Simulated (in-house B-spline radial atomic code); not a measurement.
# Er: a fraction of an electron removed from 6s

How does the BP86 energy of Er change when part of an electron is removed from 6s?

The numbers are computed with in-house B-spline radial atomic code version 1 (scalar-relativistic (spin-free one-electron X2C) BP86, spin-polarised, spherical fractional occupations, Fermi nucleus, basis-set limit), except any that are marked as measured or tabulated.

## (1) The atom as given

| Quantity | Value |
| --- | --- |
| element | erbium (Z = 68) |
| charge | 0 |
| electrons | 68 |
| configuration | [Xe] 4f12 6s2 |
| Hamiltonian | scalar-relativistic (X2C) |
| nucleus | Fermi, rms radius 5.252 fm |

Outer shells as boxes (Hund's rule):

[Xe] 4f12 6s2
```
[Xe] core
4f [↑↓][↑↓][↑↓][↑↓][↑↓][↑ ][↑ ]
6s [↑↓]
```

Where spins are not typed, each open shell is filled with up spins first.

## (2) The start, at fraction 0

Settings of the run:

```ini
Z = 68
electrons = 68.0
configuration = [Xe] 4f12 6s2
hamiltonian = x2c
method = b88,p86
spin_polarised = True
nucleus = fermi
rms_radius = 5.2516
mass_number = 166
atomic_mass = 165.930301067
speed_of_light = 137.035999084
```

## (3) 0.04 electron removed from 6s

Settings: those of step 2 with these lines changed.

```diff
@@ -1,4 +1,4 @@
 Z = 68
-electrons = 68.0
-configuration = [Xe] 4f12 6s2
+electrons = 67.96
+configuration = [Xe] 4f12 6s1.96
 hamiltonian = x2c
```

## (4) 0.21 electron removed from 6s

Settings: those of step 3 with these lines changed.

```diff
@@ -1,4 +1,4 @@
 Z = 68
-electrons = 67.96
-configuration = [Xe] 4f12 6s1.96
+electrons = 67.79
+configuration = [Xe] 4f12 6s1.79
 hamiltonian = x2c
```

## (5) 0.35 electron removed from 6s

Settings: those of step 4 with these lines changed.

```diff
@@ -1,4 +1,4 @@
 Z = 68
-electrons = 67.79
-configuration = [Xe] 4f12 6s1.79
+electrons = 67.65
+configuration = [Xe] 4f12 6s1.65
 hamiltonian = x2c
```

## (6) 0.42 electron removed from 6s

Settings: those of step 5 with these lines changed.

```diff
@@ -1,4 +1,4 @@
 Z = 68
-electrons = 67.65
-configuration = [Xe] 4f12 6s1.65
+electrons = 67.58
+configuration = [Xe] 4f12 6s1.58
 hamiltonian = x2c
```

## (7) 0.5 electron removed from 6s

Settings: those of step 6 with these lines changed.

```diff
@@ -1,4 +1,4 @@
 Z = 68
-electrons = 67.58
-configuration = [Xe] 4f12 6s1.58
+electrons = 67.5
+configuration = [Xe] 4f12 6s1.5
 hamiltonian = x2c
```

## (8) 0.6 electron removed from 6s

Settings: those of step 7 with these lines changed.

```diff
@@ -1,4 +1,4 @@
 Z = 68
-electrons = 67.5
-configuration = [Xe] 4f12 6s1.5
+electrons = 67.4
+configuration = [Xe] 4f12 6s1.4
 hamiltonian = x2c
```

## (9) 0.63 electron removed from 6s

Settings: those of step 8 with these lines changed.

```diff
@@ -1,4 +1,4 @@
 Z = 68
-electrons = 67.4
-configuration = [Xe] 4f12 6s1.4
+electrons = 67.37
+configuration = [Xe] 4f12 6s1.37
 hamiltonian = x2c
```

## (10) 0.86 electron removed from 6s

Settings: those of step 9 with these lines changed.

```diff
@@ -1,4 +1,4 @@
 Z = 68
-electrons = 67.37
-configuration = [Xe] 4f12 6s1.37
+electrons = 67.14
+configuration = [Xe] 4f12 6s1.14
 hamiltonian = x2c
```

## (11) 0.9 electron removed from 6s

Settings: those of step 10 with these lines changed.

```diff
@@ -1,4 +1,4 @@
 Z = 68
-electrons = 67.14
-configuration = [Xe] 4f12 6s1.14
+electrons = 67.1
+configuration = [Xe] 4f12 6s1.1
 hamiltonian = x2c
```

## (12) 1 electron removed from 6s

Settings: those of step 11 with these lines changed.

```diff
@@ -1,4 +1,4 @@
 Z = 68
-electrons = 67.1
-configuration = [Xe] 4f12 6s1.1
+electrons = 67.0
+configuration = [Xe] 4f12 6s1
 hamiltonian = x2c
```

Q: How does the energy change with the fraction, and which way and how far does it bend from the straight line between the ends?

As calculated:

| fraction | energy change (eV) | less the straight line (eV) | level 6s down (eV) | sum of <r²> (bohr²) |
| --- | --- | --- | --- | --- |
| 0 | 0.0000 | 0.0000 | -3.947 | 74.632 |
| 0.04 | 0.1616 | -0.0900 | -4.131 | 73.523 |
| 0.21 | 0.9305 | -0.3904 | -4.918 | 69.054 |
| 0.35 | 1.6648 | -0.5366 | -5.573 | 65.637 |
| 0.42 | 2.0665 | -0.5752 | -5.903 | 64.006 |
| 0.5 | 2.5538 | -0.5911 | -6.281 | 62.202 |
| 0.6 | 3.2056 | -0.5683 | -6.755 | 60.027 |
| 0.63 | 3.4103 | -0.5522 | -6.897 | 59.391 |
| 0.86 | 5.1226 | -0.2866 | -7.995 | 54.750 |
| 0.9 | 5.4463 | -0.2145 | -8.189 | 53.981 |
| 1 | 6.2898 | 0.0000 | empty | 52.107 |

**Reading.** From fraction 0 to 1 the energy changes by 6.290 eV. It sags under the straight line by up to 0.59 eV (at 0.5). Slater's transition state, the slope from the orbital energy at fraction 0.5 (Janak's theorem), gives 6.281 eV for the whole step. The tabulated ionisation energy is 6.1077 ± 0.001 eV (measured; NIST Atomic Spectra Database), so the whole step is off by +0.18 eV, and minus the highest level at fraction 0 (2.497 eV) by -3.61 eV. Spin-orbit coupling is left out. Open shells are averaged (over orientations, and over spins where the run is restricted), while tables refer to the lowest levels.

**Sources of the measured values.**

NIST Atomic Spectra Database reports: ionisation energy of Er 6.1077 ± 0.001 eV.

Time and hardware: 11 timed runs behind this took 0.21 to 0.36 s of wall time each (median 0.24 s), on one thread (processor not recorded).
